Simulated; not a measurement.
# NaNiO2 (C2/m): seeking the equilibrium cell, part 3 of 3

Where does the pressure of NaNiO2 (C2/m) vanish?

DFT r²SCAN, scalar-relativistic, plane waves, PAW. The steps go on from the part before.

## Step 4: Volume adjusted, run 3

The input, input.yaml:

```yaml
crystal:
  lattice:
    - [2.6864012747, -1.4065507131, -0.0131852341]
    - [2.6864012747, 1.4065507131, -0.0131852341]
    - [-1.9987410512, 0.0, 5.2366189733]
  atoms:
    - { symbol: Na, position: [0.5, 0.5, 0.5] }
    - { symbol: Ni, position: [0.0, 0.0, 0.0], spin: 0.93 }
    - { symbol: O, position: [0.2896982174, 0.2896982174, 0.8063868408] }
    - { symbol: O, position: [0.7103017826, 0.7103017826, 0.1936131592] }
basis:
  ecutwfc: 500
  ecutrho_ratio: 4
kpoints:
  mp_grid: { grid: [14, 14, 8] }
hamiltonian:
  xc: r2scan
scf:
  occupations: { method: gaussian, width: 0.05 }
output:
  forces: true
  stress: true
  eigenvalues: true
  populations: true
magnetization:
  spin_polarized: true
relax:
  f_tol: 0.04
  max_steps: 40
  cell: { stress_tol: 0.4, fix: [volume] }
```

On the command line:

```console
$ dft run input.yaml --threads 8 --pin off --max-ram 22528MiB --backend cpu --events-out ev --progress --plain --runs-dir out
```

Standard output:

```text
Warning: RAYON_NUM_THREADS=8 ignored (pool sized by the plan → 8); use --threads N
Engine: dft, x86_64-unknown-linux-gnu
Pseudopotentials: kind: paw
Pseudopotential: Na, paw, valence charge 9, recommended cutoff 500 eV (meta_gga), Na.paw
Pseudopotential: Ni, paw, valence charge 18, recommended cutoff 500 eV (meta_gga), Ni.paw
Pseudopotential: O, paw, valence charge 6, recommended cutoff 500 eV (meta_gga), O.paw
Functional definition: r2SCAN
  parameter k0 = 0.174
  parameter k1 = 0.065
  parameter a1 = 4.9479
  exchange = r2scan_x(k0 = k0, k1 = k1, a1 = a1)
  correlation = r2scan_c
Crystal: 4 atoms, lattice volume = 39.500 Å³
Basis set: ecut = 500 eV, 1017 PW (Γ), exchange–correlation on 96×96×180 points (64 copies of the dense FFT grid, shifted against one another)
Bands: 24, of which v1, the nominal top of the filled ones, is band 20 counted from 1 (19 counted from 0)
Symmetry: 4 space group operations
Space group: C2/m (ITA 12), of the structure as read, at distance tolerance 3.4e-5 Å
Magnetic group: BNS 12.58 (UNI 65), of the structure as read, at distance tolerance 3.4e-5 Å
k-points: 429 of 1568
Non-local potential: Na, projectors of the file, l = 0: 3, l = 1: 2, l = 2: 1
Non-local potential: Ni, projectors of the file, l = 0: 3, l = 1: 2, l = 2: 3, l = 3: 1
Non-local potential: O, projectors of the file, l = 0: 2, l = 1: 2, l = 2: 1
PAW form: soft (Blöchl's): semilocal exchange-correlation on the pseudo side does not see the compensation charge
PAW frozen core: Na, regenerated for the run's functional (the file was generated under x = pbe(κ = 0.804, μ = 0.2195149727645171), c = pbe(β = 0.06672455060314922))
PAW frozen core: Ni, regenerated for the run's functional (the file was generated under x = pbe(κ = 0.804, μ = 0.2195149727645171), c = pbe(β = 0.06672455060314922))
PAW frozen core: O, regenerated for the run's functional (the file was generated under x = pbe(κ = 0.804, μ = 0.2195149727645171), c = pbe(β = 0.06672455060314922))
PAW one-centre angular grid: Na, 302 points (default); XC on 339 of its mesh's 2595 points in the sphere
PAW one-centre angular grid: Ni, 590 points (default); XC on 160 Gauss nodes
PAW one-centre angular grid: O, 302 points (default); XC on 160 Gauss nodes
Initial density: superposition of atomic densities (chi_scale 0.1, normalization cell, long waves kept (reshape's long-wave potential 0.12 eV rms))
Starting moments: Σ|m| = 0.93 μB on 1 of 4 sites
Initial wavefunctions: pseudopotential atomic-orbital guess
Functional: x = r2scan, c = r2scan; τ floored in thin density (d = 2e-4 eV/Å³)
SCF iter   1: F=—  HF=-8470.418179 eV  |F-HF|=—  |Δ(HF+E_count)|=         —  Δρ=8.79e-2 (↑8.23e-2 ↓8.79e-2)  dr2=5.93e0  dr2_τ=1.34e-2  dr2_m=2.16e-1  M=0.990 μB ∫|m|=1.014 μB  β_m=1.00  ethr=3.10e-3  ⟨swp⟩=5.5  Hψ=79614  notcnv=0
Mixer restart at iter 1: flushing history
preconditioner: auto → Kerker (q_TF=auto, 2.723 Å⁻¹)  [metal: Δε(μ)=0.011 eV  Ē_g=16.901 eV  σ=0.050 eV  W_gap=0.12  n_scr=16 (ndim 8)  ℏωp=31.8 eV  f_vac=0.000  D(μ)=0.50/eV (n_scr^D=2)]
spin=Collinear: Kerker preconditioning applied to the charge; magnetization (m = ρ↑ − ρ↓) channel mixes plain (no charge-response kernel on spin).
SCF iter   2: F=—  HF=-8470.967354 eV  |F-HF|=—  |Δ(HF+E_count)|=   5.49e-1  Δρ=4.43e-2 (↑4.43e-2 ↓4.17e-2)  dr2=1.35e0  dr2_τ=2.36e-2  dr2_m=2.78e-2  M=1.000 μB ∫|m|=1.064 μB  β_m=1.00  ethr=3.10e-3  ⟨swp⟩=3.0  Hψ=48580  notcnv=0  defer=385  κ⁻¹=1.0e0(r=1)
preconditioner: auto → none  [insulator: Δε(μ)=0.058 eV  Ē_g=16.927 eV  σ=0.050 eV  W_gap=0.50  n_scr=16 (ndim 8)  ℏωp=31.8 eV  f_vac=0.000  D(μ)=0.06/eV (n_scr^D=0)  ε∞_Penn≈4.5]
SCF iter   3: F=—  HF=-8471.055503 eV  |F-HF|=—  |Δ(HF+E_count)|=   8.81e-2  Δρ=2.47e-2 (↑2.38e-2 ↓2.47e-2)  dr2=3.93e-1  dr2_τ=8.04e-3  dr2_m=1.15e-3  M=1.000 μB ∫|m|=1.077 μB  β_m=1.00  ethr=3.10e-3  ⟨swp⟩=2.1  Hψ=33931  notcnv=0  defer=416  κ⁻¹=1.3e-1(r=2)
SCF iter   4: F=—  HF=-8471.376466 eV  |F-HF|=—  |Δ(HF+E_count)|=   3.21e-1  Δρ=9.47e-3 (↑9.47e-3 ↓9.05e-3)  dr2=4.26e-2  dr2_τ=1.31e-3  dr2_m=6.83e-4  M=1.000 μB ∫|m|=1.081 μB  β_m=1.00  ethr=1.01e-3  ⟨swp⟩=2.3  Hψ=37391  notcnv=0  defer=416  κ⁻¹=1.3e-2(r=3)
SCF iter   5: F=—  HF=-8471.461414 eV  |F-HF|=—  |Δ(HF+E_count)|=         —  Δρ=3.89e-3 (↑3.48e-3 ↓3.89e-3)  dr2=5.58e-3  dr2_τ=1.20e-4  dr2_m=1.17e-4  M=1.000 μB ∫|m|=1.081 μB  β_m=1.00  ethr=1.09e-4  ⟨swp⟩=2.4  Hψ=46663  notcnv=0  defer=428
Mixer restart at iter 5: flushing history
SCF iter   6: F=—  HF=-8471.467185 eV  |F-HF|=—  |Δ(HF+E_count)|=   5.77e-3  Δρ=2.59e-3 (↑2.38e-3 ↓2.59e-3)  dr2=2.54e-3  dr2_τ=6.00e-5  dr2_m=2.79e-5  M=1.000 μB ∫|m|=1.083 μB  β_m=1.00  ethr=1.43e-5  ⟨swp⟩=2.2  Hψ=28730  notcnv=0  defer=428  κ⁻¹=1.0e0(r=1)
SCF iter   7: F=—  HF=-8471.474780 eV  |F-HF|=—  |Δ(HF+E_count)|=   7.59e-3  Δρ=8.45e-4 (↑6.98e-4 ↓8.45e-4)  dr2=4.24e-4  dr2_τ=3.78e-6  dr2_m=5.53e-6  M=1.000 μB ∫|m|=1.086 μB  β_m=1.00  ethr=6.51e-6  ⟨swp⟩=2.0  Hψ=40272  notcnv=0  defer=429  κ⁻¹=4.5e-2(r=2)
SCF iter   8: F=—  HF=-8471.475160 eV  |F-HF|=—  |Δ(HF+E_count)|=   3.80e-4  Δρ=4.72e-4 (↑4.15e-4 ↓4.72e-4)  dr2=1.26e-4  dr2_τ=1.40e-6  dr2_m=2.57e-6  M=1.000 μB ∫|m|=1.086 μB  β_m=1.00  ethr=1.09e-6  ⟨swp⟩=1.5  Hψ=24948  notcnv=0  defer=429  κ⁻¹=2.1e-2(r=3)
SCF iter   9: F=—  HF=-8471.475418 eV  |F-HF|=—  |Δ(HF+E_count)|=   2.59e-4  Δρ=2.65e-4 (↑1.78e-4 ↓2.65e-4)  dr2=3.78e-5  dr2_τ=2.38e-7  dr2_m=1.48e-6  M=1.000 μB ∫|m|=1.087 μB  β_m=1.00  ethr=3.23e-7  ⟨swp⟩=2.0  Hψ=37299  notcnv=0  defer=429  κ⁻¹=1.4e-3(r=4)
SCF iter  10: F=—  HF=-8471.475447 eV  |F-HF|=—  |Δ(HF+E_count)|=   2.90e-5  Δρ=9.93e-5 (↑8.48e-5 ↓9.93e-5)  dr2=3.93e-6  dr2_τ=6.71e-8  dr2_m=4.66e-7  M=1.000 μB ∫|m|=1.088 μB  β_m=1.00  ethr=9.70e-8  ⟨swp⟩=2.3  Hψ=36706  notcnv=0  defer=429  κ⁻¹=9.3e-4(r=5)
SCF iter  11: F=—  HF=-8471.475466 eV  |F-HF|=—  |Δ(HF+E_count)|=   1.82e-5  Δρ=3.96e-5 (↑3.96e-5 ↓3.75e-5)  dr2=4.10e-7  dr2_τ=7.25e-9  dr2_m=1.11e-7  M=1.000 μB ∫|m|=1.088 μB  β_m=1.00  ethr=1.01e-8  ⟨swp⟩=2.0  Hψ=37329  notcnv=0  defer=429  κ⁻¹=4.7e-5(r=6)
SCF iter  12: F=—  HF=-8471.475471 eV  |F-HF|=—  |Δ(HF+E_count)|=   5.46e-6  Δρ=2.64e-5 (↑2.64e-5 ↓2.50e-5)  dr2=1.51e-7  dr2_τ=2.74e-9  dr2_m=5.94e-8  M=1.000 μB ∫|m|=1.088 μB  β_m=1.00  ethr=1.05e-9  ⟨swp⟩=2.0  Hψ=37338  notcnv=0  defer=429  κ⁻¹=1.2e-5(r=7)
SCF iter  13: F=—  HF=-8471.475474 eV  |F-HF|=—  |Δ(HF+E_count)|=   2.97e-6  Δρ=1.41e-5 (↑1.22e-5 ↓1.41e-5)  dr2=3.77e-8  dr2_τ=7.62e-10  dr2_m=1.09e-8  M=1.000 μB ∫|m|=1.088 μB  β_m=1.00  ethr=3.88e-10  ⟨swp⟩=2.5  Hψ=37748  notcnv=0  defer=429  κ⁻¹=3.4e-6(r=8)
SCF iter  14: F=-8471.475475 eV  HF=-8471.475475 eV  |F-HF|=1.79e-7  |Δ(HF+E_count)|=   5.49e-7  Δρ=8.89e-6 (↑6.54e-6 ↓8.89e-6)  dr2=1.88e-8  dr2_τ=2.99e-10  dr2_m=1.08e-9  M=1.000 μB ∫|m|=1.088 μB  ethr=9.65e-11  ⟨swp⟩=5.9  Hψ=88134  notcnv=0
SCF 1 converged in 14 iterations: F = -8471.475475 eV  dr2 = 1.88e-8
relax step   1: F+E_penalty+E_count = -8471.47547479 eV  Δ(F+E_penalty+E_count) = +0.000e0 eV  max|allowed force component| = 2.731e-1 eV/Å  Δτ_max = 0.0000 Å  P = +0.086 GPa  Ω = 39.500 Å³  fix = [volume]  reactions: volume +0.086 GPa  (14 SCF iters, dr2 threshold 1.00e-7 eV, accepted)
[... 15 lines left out ...]
relax step   2: F+E_penalty+E_count = -8471.47925664 eV  Δ(F+E_penalty+E_count) = -3.782e-3 eV  max|allowed force component| = 1.403e-1 eV/Å  Δτ_max = 0.0067 Å  P = -0.500 GPa  Ω = 39.500 Å³  energy of the carried Pulay correction = +1.187e-17 eV  fix = [volume]  reactions: volume -0.500 GPa  (9 SCF iters, dr2 threshold 4.00e-7 eV, accepted)
[... 13 lines left out ...]
relax step   3: F+E_penalty+E_count = -8471.48153995 eV  Δ(F+E_penalty+E_count) = -2.283e-3 eV  max|allowed force component| = 1.957e-2 eV/Å  Δτ_max = 0.0076 Å  P = -1.259 GPa  Ω = 39.500 Å³  fix = [volume]  reactions: volume -1.259 GPa  (9 SCF iters, dr2 threshold 4.00e-7 eV, accepted)
[... 12 lines left out ...]
relax step   4: F+E_penalty+E_count = -8471.48155572 eV  Δ(F+E_penalty+E_count) = -1.577e-5 eV  max|allowed force component| = 1.962e-2 eV/Å  Δτ_max = 0.0000 Å  P = -1.259 GPa  Ω = 39.500 Å³  fix = [volume]  reactions: volume -1.259 GPa  stress off target by 2.91e-1 GPa on what of the cell is left free  SCF on the basis re-selected at this cell (its energy is not comparable with the rows above)  (8 SCF iters)
basis re-selected at this cell: Δ(F+E_penalty+E_count) = -1.577e-5 eV, ΔP = +0.001 GPa vs the last step (what re-selecting the basis moved, of the pressure what is left beyond the Pulay correction that the steps carried, after the strain that the cell walked since its last selection, with what the two solves' SCF thresholds leave and, on support functions, any second-order correction that the steps lacked; it is no measure of the basis error at this ecutwfc). This SCF's stress stands 2.91e-1 GPa from its target on what of the cell is left free (relax.cell.stress_tol is 4.00e-1 GPa) and its largest allowed force component is 1.96e-2 eV/Å (relax.f_tol is 4.00e-2 eV/Å): within both
SCF converged after 8 iterations
Stability not checked: this state was not tested for a lower state beside it, because the mixer in use, unlike msr1, does not test its closes by its own steps (another_mixer; see scf.mixing.algorithm and scf.lower_state_search)
Magnetization: 1.0000 μB (20.0000 up, 19.0000 down)
Absolute magnetization: 1.0983 μB (∫|ρ↑−ρ↓|, with the PAW one-centre terms)
Spin contamination: 0.0198 ħ² per cell (⟨S²⟩ above its minimum at these occupations)
Per-site moments (μB) at R_I (Å): [(0.0019267149048678984, 0.9568861160421462), (0.8351224121088993, 0.7823865947796574), (0.062125130396588915, 0.7823865947796574), (0.06212513039658886, 0.7823865947796574)]
Free energy (F): -8471.481556 eV
Harris-Foulkes:  -8471.481556 eV  (|F-HF|=4.78e-10)
Internal energy: -8471.481556 eV  (E = F + TS)
E sigma→0 (E₀):  -8471.481556 eV
Entropy (-TS):   -0.000000 eV (-0.000 meV/atom)
Fermi energy:    9.592816 eV
--- Per-component energies (eV) ---
  E_band       = -634.950164
  E_kinetic    = 749.382852
  E_local      = -6268.796180  (includes V_loc(G=0)·N_el)
  E_nonlocal   = 848.258686
  E_hartree    = 2533.249026
  E_xc         = -262.312724
  E_vxc        = -382.549221  (∫ρ·V_xc dr)
  E_paw        = -2225.675248  (= ΣΔE_a)
  E_vpaw       = -674.234360  (= ΣTr[D̂ρ^β])
  E_aug_tail   = 0.002455  (compensation charges beyond the density's cutoff)
  E_vtau       = 26.485597  (kinetic-family band-sum trace: ∫τ·v_τ [+ j·A + Jᵃ·Aᵃ] dr)
  E_ewald      = -3845.200205
  E_core_change = -0.390218  (= ΣΔE_core)
  E_smearing   = -0.000000  (= −TS)
  E_closure    = 0.000000  (closes the sum)
  Σ components = -8471.481556   (vs F -8471.481556, Δ=0.00e0)
--- Forces (eV/Å), atoms counted from 1 ---
  atom   1  Na     0.00000000     0.00000000     0.00000000
  atom   2  Ni    -0.00000000    -0.00000000     0.00000000
  atom   3  O     -0.01961872     0.00000000     0.00393827
  atom   4  O      0.01961872    -0.00000000    -0.00393827
  max |Σ_I F_I| component: 3.47e-18 eV/Å
--- Stress (GPa, compression-positive) ---
       -1.472752       0.000000       0.152136
        0.000000      -1.052740       0.000000
        0.151989       0.000000      -1.250050
  P = ⅓ Tr σ = -1.2585 GPa (-12.585 kbar)
--- Band table (eV; the first three rows and the last of 858) ---
  k-point 0 ↑: bands = ["-99.1434", "-58.0542", "-58.0440", "-57.9378", "-43.5014", "-14.0162", "-13.8471", "-13.8359", "-10.9160", "-9.2448", "2.8360", "3.8314", "3.8977", "6.3480", "6.8592", "7.3110", "7.4417", "7.5622", "7.6893", "9.4057", "10.7949", "13.8724", "17.7704", "19.9873"]
  k-point 1 ↑: bands = ["-99.1434", "-58.0542", "-58.0440", "-57.9378", "-43.5014", "-14.0219", "-13.8471", "-13.8360", "-10.8824", "-9.2793", "2.9051", "3.8338", "3.9042", "6.3467", "6.8594", "7.1013", "7.4333", "7.5509", "7.7613", "9.4152", "10.8025", "14.0682", "17.6966", "19.8822"]
  k-point 2 ↑: bands = ["-99.1434", "-58.0542", "-58.0440", "-57.9378", "-43.5014", "-14.0357", "-13.8471", "-13.8360", "-10.7954", "-9.3685", "3.0847", "3.8395", "3.9246", "6.3378", "6.6969", "6.8598", "7.4129", "7.5260", "7.8310", "9.4372", "10.8206", "14.5940", "17.4312", "19.6594"]
  k-point 428 ↓: bands = ["-97.5301", "-56.8275", "-56.8189", "-55.7827", "-43.4803", "-14.1222", "-13.8846", "-13.8706", "-9.5629", "-9.3709", "2.9148", "4.1290", "4.7127", "5.2222", "6.5383", "6.5817", "7.5632", "7.7909", "8.1856", "11.1367", "11.6908", "18.7139", "19.1567", "20.8269"]
--- Relaxed structure (3 steps of the walk, 3 accepted, 1 SCFs on fresh bases) ---
  F+E_penalty+E_count = -8471.48155572 eV   max|allowed force component| = 1.962e-2 eV/Å   (the final SCF, on the basis selected at the relaxed cell)
  cell:  # Å, volume = 39.4996 Å³
    - [2.682748866379364, -1.4128713791062941, -0.0074658734323461845]
    - [2.682748866379364, 1.4128713791062941, -0.0074658734323461845]
    - [-1.9849758267137922, 2.4283136570322614e-20, 5.216034247595249]
  atoms:
    - { symbol: Na, position: [0.5, 0.5, 0.5] }
    - { symbol: Ni, position: [-2.500133729228575e-20, -2.5001337292285715e-20, 4.1282579204124277e-20] }
    - { symbol: O, position: [0.28767175422430546, 0.28767175422430546, 0.8040331678184127] }
    - { symbol: O, position: [0.7123282457756945, 0.7123282457756945, 0.19596683218158734] }
--- Löwdin populations: 4 sites ---
  site symbol       q [e]    m [muB]
     0     Na      8.2512     0.0036
     1     Ni     16.7337     0.8305
     2      O      6.9309     0.0830
     3      O      6.9309     0.0830
  spilling = 0.003931 (of n_electrons = 39.000000)
```

It took 21 s on 8 threads of AMD EPYC 9R45 (Zen 5), shared host; peak memory 1.2 GiB.

Relaxation path:

| step | energy from step 1 (meV/atom) | largest force component (eV/Å) | pressure (GPa) | volume (Å³/atom) |
| --- | --- | --- | --- | --- |
| 1 | 0.0 | 0.273 | 0.09 | 9.875 |
| 2 | -0.9 | 0.140 | -0.50 | 9.875 |
| 3 | -1.5 | 0.020 | -1.26 | 9.875 |
| 4 | -1.5 | 0.020 | -1.26 | 9.875 |

Step 1 is the start. Step 4 repeats the geometry before it on a plane-wave basis chosen anew for the final cell, which leaves the energy as it was. The run keeps the 4 symmetry operations that it found, so it can't reach a distortion that breaks them.

In short: volume 9.875 Å³/atom, pressure -1.26 GPa, mesh gap 0.25 eV, moments in the atoms' spheres Ni 0.84; O 0.06 μB.

## Step 5: Next volume, run 4

The input, input.yaml:

```yaml
crystal:
  lattice:
    - [2.6737284919, -1.4081207932, -0.0074407705]
    - [2.6737284919, 1.4081207932, -0.0074407705]
    - [-1.9783016182, 0.0, 5.1984960492]
  atoms:
    - { symbol: Na, position: [0.5, 0.5, 0.5] }
    - { symbol: Ni, position: [0.0, 0.0, 0.0], spin: 0.92 }
    - { symbol: O, position: [0.2876717542, 0.2876717542, 0.8040331678] }
    - { symbol: O, position: [0.7123282458, 0.7123282458, 0.1959668322] }
basis:
  ecutwfc: 500
  ecutrho_ratio: 4
kpoints:
  mp_grid: { grid: [14, 14, 8] }
hamiltonian:
  xc: r2scan
scf:
  occupations: { method: gaussian, width: 0.05 }
output:
  forces: true
  stress: true
  eigenvalues: true
  populations: true
magnetization:
  spin_polarized: true
relax:
  f_tol: 0.01
  max_steps: 40
  cell: { stress_tol: 0.1, fix: [volume] }
```

On the command line:

```console
$ dft run input.yaml --threads 8 --pin off --max-ram 22528MiB --backend cpu --events-out ev --progress --plain --runs-dir out
```

Standard output, shortened:

```text
Warning: RAYON_NUM_THREADS=8 ignored (pool sized by the plan → 8); use --threads N
[...]
[... 5 set-up lines as earlier in the session ...]
[...]
Crystal: 4 atoms, lattice volume = 39.103 Å³
[...]
    - { symbol: Ni, position: [-1.9615847056913694e-35, -9.227653695629207e-35, -3.257700574959269e-35] }
    - { symbol: O, position: [0.28671744722335274, 0.28671744722335274, 0.8035200818968327] }
    - { symbol: O, position: [0.7132825527766475, 0.7132825527766475, 0.1964799181031675] }
--- Löwdin populations: 4 sites ---
  site symbol       q [e]    m [muB]
     0     Na      8.2508     0.0037
     1     Ni     16.7337     0.8273
     2      O      6.9313     0.0846
     3      O      6.9313     0.0846
  spilling = 0.003920 (of n_electrons = 39.000000)
```

Run time: 22 s. Hardware: 8 threads of AMD EPYC 9R45 (Zen 5), shared host; peak memory 1.2 GiB.

Step by step:

| step | energy from step 1 (meV/atom) | largest force component (eV/Å) | pressure (GPa) | volume (Å³/atom) |
| --- | --- | --- | --- | --- |
| 1 | 0.0 | 0.075 | 0.37 | 9.776 |
| 2 | -0.1 | 0.041 | 0.20 | 9.776 |
| 3 | -0.2 | 0.005 | -0.09 | 9.776 |
| 4 | -0.2 | 0.005 | -0.09 | 9.776 |

Step 1 is the start. Step 4 repeats the geometry before it on a plane-wave basis chosen anew for the final cell, which leaves the energy as it was. The run keeps the 4 symmetry operations that it found, so it can't reach a distortion that breaks them.

Read off: volume 9.776 Å³/atom, pressure -0.09 GPa, mesh gap 0.22 eV, moments in the atoms' spheres Ni 0.83; O 0.06 μB.

## Step 6: The runs together

| run | functional | volume (Å³/atom) | pressure (GPa) | energy from the first of its functional (meV/atom) | k mesh |
| --- | --- | --- | --- | --- | --- |
| 1 | PBE | 10.237 | 0.02 | 0.0 | 8×8×4 |
| 2 | r2SCAN | 10.237 | -5.31 | 0.0 | 14×14×8 |
| 3 | r2SCAN | 9.875 | -1.26 | -7.6 | 14×14×8 |
| 4 | r2SCAN | 9.776 | -0.09 | -8.1 | 14×14×8 |

The functional changes along the chain: a cheaper one finds the volume first.

## Step 7: Outcome

The summary covers parts 1 to 3. Changes of volume or cell count from the first structure of part 1.

```
              quantity                                                                       value
                volume                                                               9.776 Å³/atom
              pressure                                                                   -0.09 GPa
     conventional cell  a = 5.339 Å, b = 2.823 Å, c = 5.554 Å, α = 90.00°, β = 110.88°, γ = 90.00°
       gap on the mesh                                                                     0.22 eV
moments in the spheres                                                          Ni 0.83; O 0.06 μB
```

In words: The volume went from 9.98 to 9.78 Å³/atom (-2.0 %), where 0.09 GPa is left. Only the order of the starting moments is followed; others weren't tried in this session.
